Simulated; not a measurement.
# An interface of AlN on GaN, part 2 of 3

This session takes GaN and sets out to strain AlN to the base's plane, then build the interface, and read its line-up and energy.

DFT PBE, scalar-relativistic, plane waves, PAW. Earlier steps stand in the parts before.

## (5) Relaxing the stack

The COD entry's cell or inner coordinates are ideal or old and differ from later refinements, so a difference from it is no clean test against experiment.

File input.yaml:

```yaml
crystal:
  lattice:
    - [3.2184289305, 0.0, 0.0]
    - [0.0, 5.2430304776, 0.0]
    - [0.0, 0.0, 29.6782727237]
  atoms:
    - { symbol: Ga, position: [0.0, 0.9991316874, 0.2527101247] }
    - { symbol: "N", position: [0.0, 0.3758683126, 0.2527101247] }
    - { symbol: Ga, position: [0.5, 0.4991316874, 0.2840151947] }
    - { symbol: "N", position: [0.5, 0.8758683126, 0.2840151947] }
    - { symbol: Ga, position: [0.5, 0.9991316874, 0.3466253346] }
    - { symbol: "N", position: [0.5, 0.3758683126, 0.3466253346] }
    - { symbol: Ga, position: [0.0, 0.4991316874, 0.3779304046] }
    - { symbol: "N", position: [0.0, 0.8758683126, 0.3779304046] }
    - { symbol: Ga, position: [0.0, 0.9991316874, 0.4405405446] }
    - { symbol: "N", position: [0.0, 0.3758683126, 0.4405405446] }
    - { symbol: Ga, position: [0.5, 0.4991316874, 0.4718456146] }
    - { symbol: "N", position: [0.5, 0.8758683126, 0.4718456146] }
    - { symbol: Al, position: [0.5, 0.8758683126, 0.5385610875] }
    - { symbol: "N", position: [0.4999995129, 0.2519603245, 0.5391514859] }
    - { symbol: "N", position: [0.9999996259, 0.7519603245, 0.5674593435] }
    - { symbol: Al, position: [0.9999991388, 0.3758683126, 0.5680497419] }
    - { symbol: Al, position: [0.9999969808, 0.8758683126, 0.6281811542] }
    - { symbol: "N", position: [0.9999964937, 0.2519603245, 0.6287715526] }
    - { symbol: "N", position: [0.4999966067, 0.7519603245, 0.6570794102] }
    - { symbol: Al, position: [0.4999961196, 0.3758683126, 0.6576698086] }
    - { symbol: Al, position: [0.4999939616, 0.8758683126, 0.7178012209] }
    - { symbol: "N", position: [0.4999934744, 0.2519603245, 0.7183916193] }
    - { symbol: "N", position: [0.9999935875, 0.7519603245, 0.7466994769] }
    - { symbol: Al, position: [0.9999931004, 0.3758683126, 0.7472898753] }
basis:
  ecutwfc: 420
kpoints:
  mp_grid: { grid: [8, 5, 1] }
hamiltonian:
  xc: pbe
scf:
  occupations: { method: gaussian, width: 0.05 }
output:
  forces: true
  eigenvalues: true
  populations: true
  write_density: true
  write_potential: true
  elf: true
  volumetric_format: npy
relax:
  adjacent_minimum: "off"
  f_tol: 0.03
  max_steps: 70
efield:
  axis: 3
  dipole_correction: true
  ramp_width: 0.04
```

Started as:

```bash
$ dft run input.yaml --threads 4 --pin off --max-ram 10240MiB --backend cpu --events-out ev --progress --plain --runs-dir out
```

Output:

```text
Warning: the atoms were moved onto the symmetric positions of the space group found under crystal.symmetry.tolerance 1.0e-5 (fractional; no operation is sought that the atoms, as they stand in a round, miss by more than twice it, and no atom is moved by as much as it), and the run uses the moved positions. Before a round's move an operation carried an atom to 3.33e-5 Å from where it should land, the largest such distance. Atom 23 (counting from 0) moved farthest, by 2.22e-5 Å; the longest move in fractions of the cell, of whichever atom, is 0.68 of the tolerance, in 1 round. To run the atoms as typed, lower crystal.symmetry.tolerance until the operations that they miss are no longer found, or set crystal.symmetry.detect: false (a key that needs symmetry detection or time reversal refuses this as the deck is read). The positions used, in the order of the run's atom list: position: [1.1564117312389335e-18, 0.9991316874, 0.2527101247]; position: [1.1564117312389335e-18, 0.3758683126, 0.2527101247]; position: [0.5, 0.4991316874, 0.2840151947]; position: [0.5, 0.8758683126, 0.2840151947]; position: [0.5, 0.9991316874, 0.3466253346]; position: [0.5, 0.3758683126, 0.3466253346]; position: [1.1564117312389335e-18, 0.4991316874, 0.3779304046]; position: [1.1564117312389335e-18, 0.8758683126, 0.3779304046]; position: [1.1564117312389335e-18, 0.9991316874, 0.4405405446]; position: [1.1564117312389335e-18, 0.3758683126, 0.4405405446]; position: [0.5, 0.4991316874, 0.4718456146]; position: [0.5, 0.8758683126, 0.4718456146]; position: [0.5, 0.8758683126, 0.5385610875]; position: [0.5, 0.2519603245, 0.5391514859]; position: [1.0, 0.7519603245, 0.5674593435]; position: [1.0, 0.3758683126, 0.5680497419]; position: [1.0, 0.8758683126, 0.6281811542]; position: [1.0, 0.2519603245, 0.6287715526]; position: [0.5, 0.7519603245, 0.6570794102]; position: [0.5, 0.3758683126, 0.6576698086]; position: [0.5, 0.8758683126, 0.7178012209]; position: [0.5, 0.2519603245, 0.7183916193]; position: [1.0, 0.7519603245, 0.7466994769]; position: [1.0, 0.3758683126, 0.7472898753];
Warning: RAYON_NUM_THREADS=4 ignored (pool sized by the plan → 4); use --threads N
Engine: dft, x86_64-unknown-linux-gnu
Pseudopotentials: kind: paw
Pseudopotential: Ga, paw, valence charge 13, recommended cutoff 420 eV (normal), Ga.paw
Pseudopotential: N, paw, valence charge 5, recommended cutoff 420 eV (normal), N.paw
Pseudopotential: Al, paw, valence charge 3, recommended cutoff 420 eV (normal), Al.paw
Functional definition: PBE
  parameter kappa = 0.804
  parameter beta = 0.06672455060314922
  exchange = pbe_x(kappa = kappa, mu = beta*pi^2/3)
  correlation = pbe_c(beta = beta)
Crystal: 24 atoms, lattice volume = 500.801 Å³
Basis set: ecut = 420 eV, 9857 PW (Γ), exchange–correlation on 48×72×400 points (8 copies of the dense FFT grid, shifted against one another)
Bands: 102, of which v1, the nominal top of the filled ones, is band 78 counted from 1 (77 counted from 0)
Symmetry: 2 space group operations
Space group: Pm (ITA 6), of the structure as read, at distance tolerance 7.9e-5 Å
k-points: 15 of 40 (time reversal used)
Non-local potential: Ga, projectors of the file, l = 0: 2, l = 1: 2, l = 2: 3, l = 3: 1
Non-local potential: N, projectors of the file, l = 0: 2, l = 1: 2, l = 2: 1
Non-local potential: Al, projectors of the file, l = 0: 2, l = 1: 2, l = 2: 1
PAW form: soft (Blöchl's): semilocal exchange-correlation on the pseudo side does not see the compensation charge
PAW one-centre angular grid: Ga, 590 points (default); XC on 64 Gauss nodes
PAW one-centre angular grid: N, 110 points (default); XC on 64 Gauss nodes
PAW one-centre angular grid: Al, 110 points (default); XC on 64 Gauss nodes
Initial density: superposition of atomic densities (neutral atoms: chi_scale 0, normalization atom), corrected by the library's trained network
Initial wavefunctions: pseudopotential atomic-orbital guess
Functional: x = pbe(κ = 0.804, μ = 0.2195149727645171), c = pbe(β = 0.06672455060314922)
SCF iter   1: F=—  HF=-30546.624403 eV  |F-HF|=—  |Δ(HF+E_count)|=         —  Δρ=2.20e-3  dr2=6.07e-2  ethr=1.77e-3  p=0.055 e·Å  D=2.00e-2 V/Å  ΔV_dip=-0.60 eV  dr2_dipole=1.65e-2  V_vac-E_F(+/−)=4.07/4.66 eV  ⟨swp⟩=6.9  Hψ=6455  notcnv=0  defer=196
efield: sawtooth ramp at fractional position 0.9800 (placed from the atoms, in the widest stretch of the axis that holds none; the zero of the levels goes with the place), width 0.0400; the density the first Hamiltonian is built on has a dipole p = 0.055 e·Å; the dipole correction subtracts the counter field D = 2.00e-2 V/Å, which shifts the + side's vacuum level by -0.60 eV against the − side's; the planar-averaged density in the ramp window peaks in size at 2.8e-5 e/Å³
preconditioner: auto → Resta (q_TF=auto, 2.246 Å⁻¹)  ε∞=3.1  [insulator: Δε(μ)=0.559 eV  Ē_g=14.402 eV  σ=0.050 eV  W_gap=1.00  n_scr=76 (ndim 8)  ℏωp=20.7 eV  f_vac=0.407  D(μ)=0.00/eV (n_scr^D=0)  ε∞_Penn≈3.1  vacuum switching on, ρ_ref=1.5e-2 e/Å³]
SCF iter   2: F=—  HF=-30546.620285 eV  |F-HF|=—  |Δ(HF+E_count)|=   4.12e-3  Δρ=1.14e-3  dr2=5.92e-3  ethr=3.89e-5  p=0.007 e·Å  D=2.37e-3 V/Å  ΔV_dip=-0.07 eV  dr2_dipole=1.12e-4  V_vac-E_F(+/−)=4.58/4.65 eV  ⟨swp⟩=2.0  Hψ=2380  notcnv=0  defer=278
SCF iter   3: F=—  HF=-30546.621724 eV  |F-HF|=—  |Δ(HF+E_count)|=   1.44e-3  Δρ=5.80e-4  dr2=1.67e-3  ethr=3.79e-6  p=0.011 e·Å  D=4.12e-3 V/Å  ΔV_dip=-0.12 eV  dr2_dipole=1.45e-6  V_vac-E_F(+/−)=4.55/4.67 eV  ⟨swp⟩=2.0  Hψ=2322  notcnv=0  defer=278
SCF iter   4: F=—  HF=-30546.622056 eV  |F-HF|=—  |Δ(HF+E_count)|=   3.33e-4  Δρ=3.26e-4  dr2=6.89e-4  ethr=1.07e-6  p=0.012 e·Å  D=4.48e-3 V/Å  ΔV_dip=-0.13 eV  dr2_dipole=1.09e-6  V_vac-E_F(+/−)=4.56/4.69 eV  ⟨swp⟩=2.7  Hψ=2097  notcnv=0  defer=278
SCF iter   5: F=—  HF=-30546.622046 eV  |F-HF|=—  |Δ(HF+E_count)|=   1.00e-5  Δρ=9.97e-5  dr2=5.79e-5  ethr=4.42e-7  p=0.013 e·Å  D=4.73e-3 V/Å  ΔV_dip=-0.14 eV  dr2_dipole=2.42e-8  V_vac-E_F(+/−)=4.55/4.70 eV  ⟨swp⟩=2.1  Hψ=1951  notcnv=0  defer=278
SCF iter   6: F=-30546.622049 eV  HF=-30546.622048 eV  |F-HF|=3.90e-7  |Δ(HF+E_count)|=   2.30e-6  Δρ=4.08e-5  dr2=7.15e-6  ethr=1.44e-8  p=0.013 e·Å  D=4.82e-3 V/Å  ΔV_dip=-0.14 eV  dr2_dipole=1.25e-7  V_vac-E_F(+/−)=4.56/4.70 eV  ⟨swp⟩=28.9  Hψ=19471  notcnv=0
SCF 1 converged in 6 iterations: F = -30546.622049 eV  dr2 = 7.15e-6
relax step   1: F+E_penalty+E_count = -30546.62204881 eV  Δ(F+E_penalty+E_count) = +0.000e0 eV  max|allowed force component| = 2.275e0 eV/Å  Δτ_max = 0.0000 Å  (6 SCF iters, dr2 threshold 2.25e-5 eV, accepted)
[... 13 lines left out ...]
relax step   2: F+E_penalty+E_count = -30548.26029178 eV  Δ(F+E_penalty+E_count) = -1.638e0 eV  max|allowed force component| = 1.292e0 eV/Å  Δτ_max = 0.1946 Å  (7 SCF iters, dr2 threshold 1.00e-4 eV, accepted)
[... 23 lines left out ...]
relax step   4: F+E_penalty+E_count = -30549.01070158 eV  Δ(F+E_penalty+E_count) = -1.252e-1 eV  max|allowed force component| = 4.227e-1 eV/Å  Δτ_max = 0.1497 Å  (6 SCF iters, dr2 threshold 1.00e-4 eV, accepted)
[... 18 lines left out ...]
relax step   6: F+E_penalty+E_count = -30549.02622887 eV  Δ(F+E_penalty+E_count) = -7.817e-3 eV  max|allowed force component| = 1.609e-2 eV/Å  Δτ_max = 0.0131 Å  (5 SCF iters, dr2 threshold 3.04e-5 eV, accepted)
[... 9 lines left out ...]
relax step   7: F+E_penalty+E_count = -30549.02623203 eV  Δ(F+E_penalty+E_count) = -3.165e-6 eV  max|allowed force component| = 1.625e-2 eV/Å  Δτ_max = 0.0000 Å  (5 SCF iters, accepted)
WARN: The output density's exchange-correlation potential varies sharply where the density is thin. Do not read a vacuum level from v_tot or v_xc, or from such a field of the output density. On a cell that repeats whose density bears no net charge and no dipole along the vacuum's axis use v_es (v_loc + v_h of the components); under efield.dipole_correction with no amplitude use v_es + v_field, which holds any external_charges[].barrier, or the levels of the report's work_function block, which leave it out; under a non-zero efield.amplitude the vacuum is tilted and has no level; on a cell that repeats and bears such a dipole with no correction it is tilted too, and efield.dipole_correction with no amplitude gives each side of its ramp a level where efield: is served; in a cell that repeats whose density bears a net charge (total_charge, or a fill off its count) it is curved and has none; of a slab under crystal.periodic whose density bears no net charge use v_es, which has a level on each side, short of where the two are joined; of another it falls or rises all the way out and has none; of a slab beside external_charges read slab_vacuum_level instead, which it has where they leave it neutral. The grid or the basis barely resolves most such structure, and the values can differ between equally converged runs; as a rule a tighter scf.convergence.dr2_threshold does not remove it. Where the density itself ripples (under the LDA too) a higher basis.ecutwfc lessens it. The files hold the spikes' plane waves up to the density's cutoff. Files: v_tot_of_output_density and the like, and their columns of v_z.tsv (output.write_potential); v_xc_of_output_density and the like, and their columns of v_comp_z.tsv (output.write_potential_components). Measured: with its Gaussian average of σ = 0.25 Å subtracted twice, the exchange-correlation potential is over 0.1 eV at 104 of the grid points where the equally averaged density (valence and model cores) is under 1e-3 e/Å³, and 0.294 eV at the most among them, at an averaged density of 2.7e-7 e/Å³. The input density's (outcome.potential() and, of a run that writes arrays, v_tot and v_xc) is over 0.1 eV, so measured, at 108 points of its own thin density, 0.320 eV at the most. See output.write_potential in the manual, Limitations
SCF converged after 5 iterations
Free energy (F): -30549.026232 eV
Harris-Foulkes:  -30549.026232 eV  (|F-HF|=1.49e-10)
Internal energy: -30549.026232 eV  (E = F + TS)
E sigma→0 (E₀):  -30549.026232 eV
Fermi energy:    2.889754 eV
Dipole field:    D = 0.015534 V/Å  (p = 0.042992 e·Å, saw-weighted, corrected)
Work function:   Φ+ = 4.4008 eV   Φ− = 4.8618 eV
Levels:          The Fermi level and band energies are counted from a zero that moves with the ramp; work functions are not
--- Per-component energies (eV) ---
  E_band       = -1028.437115
  E_kinetic    = 2411.452218
  E_local      = -177961.515786  (includes V_loc(G=0)·N_el)
  E_nonlocal   = 3174.874259
  E_hartree    = 87770.697343
  E_xc         = -1374.598317
  E_vxc        = -1440.093882  (∫ρ·V_xc dr)
  E_paw        = -16288.354797  (= ΣΔE_a)
  E_vpaw       = -2758.131988  (= ΣTr[D̂ρ^β])
  E_aug_tail   = 0.000782  (compensation charges beyond the density's cutoff)
  E_efield     = 0.000334  (sawtooth field / dipole correction)
  E_vefield    = 3.582134  (∫n·V_field dr)
  E_ewald      = 71718.417732
  E_smearing   = -0.000000  (= −TS)
  E_closure    = -0.000000  (closes the sum)
  Σ components = -30549.026232   (vs F -30549.026232, Δ=0.00e0)
--- Forces (eV/Å), atoms counted from 1 ---
  atom   1  Ga    -0.00000000    -0.00328021    -0.00541623
  atom   2  N     -0.00000000     0.00669741     0.00035829
  atom   3  Ga    -0.00000000    -0.01609448     0.00159836
  atom   4  N      0.00000000     0.00601234    -0.00090137
  atom   5  Ga    -0.00000000    -0.01050794    -0.00579132
  atom   6  N      0.00000000     0.00859508     0.00782489
  atom   7  Ga    -0.00000000     0.00019055     0.00559303
  atom   8  N      0.00000000     0.00636209     0.01045685
  atom   9  Ga    -0.00000000    -0.01625005    -0.00670820
  atom  10  N      0.00000000     0.00807771    -0.00051432
  atom  11  Ga    -0.00000000    -0.00094809    -0.01377867
  atom  12  N      0.00000000    -0.00022301     0.00066046
  atom  13  Al    -0.00000000    -0.00699330    -0.00754918
  atom  14  N      0.00000000     0.00994483     0.00691509
  atom  15  N      0.00000000    -0.00165789    -0.00556998
  atom  16  Al    -0.00000000     0.00050168    -0.00522467
  atom  17  Al    -0.00000000    -0.00291779     0.00604488
  atom  18  N      0.00000000     0.00565250     0.00518627
  atom  19  N      0.00000000     0.01058250    -0.00490806
  atom  20  Al    -0.00000000    -0.00874540     0.01406277
  atom  21  Al    -0.00000000    -0.01213211     0.00709806
  atom  22  N      0.00000000     0.01012193    -0.00595502
  atom  23  N     -0.00000000    -0.00320488     0.00475198
  atom  24  Al    -0.00000000     0.01018106    -0.00823011
  max |Σ_I F_I| component: 3.55e-5 eV/Å
--- Band table (eV; the first three rows and the last of 15) ---
[... 4 lines left out ...]
--- Relaxed structure (7 steps of the walk, 7 accepted, 0 SCFs on fresh bases) ---
  F+E_penalty+E_count = -30549.02623203 eV   max|allowed force component| = 1.625e-2 eV/Å
  atoms:
    - { symbol: Ga, position: [1.3808743312657039e-17, 0.9739856049516202, 0.2650686211530271] }
    - { symbol: N, position: [4.688731751987323e-18, 0.3189630628575726, 0.25616041085211827] }
    - { symbol: Ga, position: [0.5, 0.4382634486276385, 0.2833633345374755] }
    - { symbol: N, position: [0.5, 0.8139163689998402, 0.2862585933232886] }
    - { symbol: Ga, position: [0.5, 0.9458286456015166, 0.3511610550290564] }
    - { symbol: N, position: [0.5, 0.3197452448120495, 0.34938006197624266] }
    - { symbol: Ga, position: [3.4349110286386227e-18, 0.4391296526097881, 0.38015598850158655] }
    - { symbol: N, position: [4.207432663822882e-18, 0.8173361099265589, 0.3809105692543019] }
    - { symbol: Ga, position: [4.608510709842083e-18, 0.940899988206716, 0.44391247274684226] }
    - { symbol: N, position: [4.036110123027815e-18, 0.31800607672069, 0.4433533654727139] }
    - { symbol: Ga, position: [0.5, 0.4393620970410527, 0.4746455875563252] }
    - { symbol: N, position: [0.5, 0.8186707405343534, 0.47530672426895776] }
    - { symbol: Al, position: [0.5, 0.9344642823674171, 0.5361693640227047] }
    - { symbol: N, position: [0.5, 0.30741340108888915, 0.5375423016032098] }
    - { symbol: N, position: [1.0, 0.8083299552619011, 0.5644777079196294] }
    - { symbol: Al, position: [1.0, 0.43458122608591454, 0.5654290190631255] }
    - { symbol: Al, position: [1.0, 0.9286546840082016, 0.625837803561202] }
    - { symbol: N, position: [1.0, 0.30716163135276353, 0.626465342944347] }
    - { symbol: N, position: [0.5, 0.8070108041227482, 0.6535830472273587] }
    - { symbol: Al, position: [0.5, 0.4346173715202652, 0.6537094988591503] }
    - { symbol: Al, position: [0.5, 0.9207891900605503, 0.7174937353822077] }
    - { symbol: N, position: [0.5, 0.29908415928003773, 0.7168094520179636] }
    - { symbol: N, position: [1.0, 0.7954127808008974, 0.7402732706496654] }
    - { symbol: Al, position: [1.0, 0.45534529576101757, 0.7349728844775006] }
--- Löwdin populations: 24 sites ---
  site symbol       q [e]
     0     Ga     12.1661
     1      N      5.7545
     2     Ga     12.2132
     3      N      5.7274
     4     Ga     12.2463
     5      N      5.7431
     6     Ga     12.2378
     7      N      5.7232
     8     Ga     12.2394
     9      N      5.7279
    10     Ga     12.2529
    11      N      5.8002
    12     Al      1.9181
    13      N      5.9323
    14      N      6.0027
    15     Al      1.9303
    16     Al      1.9377
    17      N      5.9948
    18      N      6.0100
    19     Al      1.9573
    20     Al      1.9129
    21      N      6.0049
    22      N      6.0353
    23     Al      1.8660
  spilling = 0.004268 (of n_electrons = 156.000000)
```

It took 3.2 min on 4 threads of Intel Xeon at 2.70GHz, shared host; peak memory 1.7 GiB.

Relaxation path:

| step | E - E(step 1) (eV/cell) | largest force component (eV/Å) |
| --- | --- | --- |
| 1 | 0.0000 | 2.2746 |
| 2 | -1.6382 | 1.2918 |
| 3 | -2.2634 | 0.7422 |
| 4 | -2.3887 | 0.4227 |
| 5 | -2.3964 | 0.3059 |
| 6 | -2.4042 | 0.0161 |
| 7 | -2.4042 | 0.0162 |

Step 1 is the start.

A dipole layer in the vacuum cancels the field that periodic copies would set up if the slab's two faces differ.

This gives gap on the mesh 1.77 eV; ionisation potential 5.28 eV (top face), 5.74 eV (bottom face); electron affinity 3.52 eV (top face), 3.98 eV (bottom face); dipole along +c 0.043 e·Å per cell.

Plane-averaged electrostatic potential energy of an electron across the slab, counted from the valence-band top:

(z (Å), V (eV)): (1.78, 5.75), (2.37, 5.75), (2.97, 5.75), (3.26, 5.75), (3.86, 5.74), (4.45, 5.74), (5.05, 5.73), (5.64, 5.67), (5.94, 5.58), (6.53, 4.83), (7.12, 0.02), (7.72, -7.76), (8.31, -9.17), (8.61, -7.53), (9.20, 0.49), (9.79, -0.73), (10.39, -6.93), (10.98, -7.83), (11.28, -7.17), (11.87, -1.15), (12.46, 0.13), (13.06, -6.17), (13.65, -7.54), (13.95, -7.34), (14.54, -2.74), (15.14, 0.50), (15.73, -4.65), (16.03, -6.74), (16.62, -7.00), (17.21, -2.32), (17.81, 0.24), (18.40, -5.00), (18.70, -7.00), (19.29, -6.91), (19.88, -1.93), (20.48, 0.45), (21.07, -6.09), (21.37, -8.28), (21.96, -7.03), (22.56, 0.53), (23.15, 4.40), (23.74, 5.11), (24.04, 5.20), (24.63, 5.27), (25.23, 5.28), (25.82, 5.28), (26.41, 5.28), (26.71, 5.28), (27.30, 5.28), (27.90, 5.28)

Per atom:

```
atom  Löwdin electrons
 Ga1             12.17
  N2              5.75
 Ga3             12.21
  N4              5.73
 Ga5             12.25
  N6              5.74
 Ga7             12.24
  N8              5.72
 Ga9             12.24
 N10              5.73
Ga11             12.25
 N12              5.80
Al13              1.92
 N14              5.93
 N15              6.00
Al16              1.93
Al17              1.94
 N18              5.99
 N19              6.01
Al20              1.96
Al21              1.91
 N22              6.00
 N23              6.04
Al24              1.87
```

The Löwdin counts miss 0.67 of the 156 electrons, which the atomic orbitals do not span, so they are no charges.

Density in a lattice plane of the grid's cell (edges 5.24 and 29.68 Å, at 0.000 of the third edge), which holds Ga and N and Al.

Ten even steps from ' ' (0.00 e/Å³) to '@' (13.16 e/Å³):
```
            
            
            
            
          ::
            
            
            
          ..
            
@@  ::    ::
      ..  ..
            
            
++  ::      
            
            
            
            
            
```
Columns run along the first of these edges and rows up along the second, over one cell in 6 and 20 even steps from the bottom left corner. Atoms in the plane (fractional): Ga at (0.97, 0.27), N at (0.32, 0.26), Ga at (0.44, 0.38), N at (0.82, 0.38), Ga at (0.94, 0.44), N at (0.32, 0.44), N at (0.81, 0.56), Al at (0.43, 0.57), Al at (0.93, 0.63), N at (0.31, 0.63), N at (0.80, 0.74), Al at (0.46, 0.73).

ELF in the same plane.

Ten even steps from '0' (0.00) to '9' (0.87):
```
000000
000000
000000
100344
701096
101144
089501
279549
600098
000000
082601
512179
301247
133101
083702
235300
000000
000000
000000
000000
```
Columns run along the first of these edges and rows up along the second, over one cell in 6 and 20 even steps from the bottom left corner. Atoms in the plane (fractional): Ga at (0.97, 0.27), N at (0.32, 0.26), Ga at (0.44, 0.38), N at (0.82, 0.38), Ga at (0.94, 0.44), N at (0.32, 0.44), N at (0.81, 0.56), Al at (0.43, 0.57), Al at (0.93, 0.63), N at (0.31, 0.63), N at (0.80, 0.74), Al at (0.46, 0.73).

Both are smooth fields of the valence electrons: close to the nuclei they are not physical.

The highest ELF values outside the cores: 0.90 on the N–Al line, 0.7 Å from N; 0.89 beside N, off the lines to its neighbours, 0.7 Å from N; 0.86 on the N–Ga line, 0.7 Å from N.

(Part 2 of 3 ends here.)
